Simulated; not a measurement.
**EuBPd3 under changes of volume**

One of the cells (14.775 Å³/atom); the others are scaled copies at fixed shape and fractional positions:

```
Eu Pd B
1.0
     4.19600    0.00000    0.00000
     0.00000    4.19600    0.00000
     0.00000    0.00000    4.19600
Eu Pd B
1 3 1
Direct
  0.00000 0.00000 0.00000
  0.50000 0.50000 0.00000
  0.50000 0.00000 0.50000
  0.00000 0.50000 0.50000
  0.50000 0.50000 0.50000
```

| Item | Value |
| --- | --- |
| Program | unnamed code |
| Functional | PBE |
| Potentials or basis | built-in PAW |
| Cutoff | 420 eV (not typed: the program's choice for these potentials) |
| k mesh | 6 × 6 × 6 |
| Occupations | fermi-dirac, width 0.05 eV |
| Spin | collinear spin, ferromagnetic start |
| Starting moments | [7.0, 0.0, 0.0, 0.0, 0.0] μB |

| volume (Å³/atom) | energy over the lowest point (meV/atom) | pressure (GPa) |
| --- | --- | --- |
| 13.889 | 216.35 | 33.5 |
| 14.184 | 159.65 | 28.2 |
| 14.480 | ? | ? |
| 14.775 | 73.58 | 19.0 |
| 15.071 | 42.41 | 15.1 |
| 15.366 | 18.11 | 11.5 |
| 15.662 | 0.00 | 8.3 |

**Question.** What does the run at 14.480 Å³/atom give?

**Answer.** Energy over the lowest point 112.37 meV/atom; pressure 23.3 GPa.

Worked out: A Birch-Murnaghan fit of order 3 (a polynomial in V^(-2/3)) to the other rows has no minimum within the range. 

Energies are extrapolated to zero smearing.

Caveats: a cell with one magnetic atom can't hold antiferromagnetic order, which such compounds often take; without U or exact exchange the f levels are misplaced, which can shift volumes.

Time and hardware: 7 timed runs behind this (PBE single point; inputs of 5 atoms) took 6.9 to 8.7 s of wall time each (median 7.1 s), on 2 threads of Arm Neoverse V2. Launch command: `dft run input.yaml --threads 2 --pin off --max-ram 5120MiB --backend cpu --events-out ev --progress --plain --runs-dir out`. The hosts were shared with other jobs. The program was a development build.
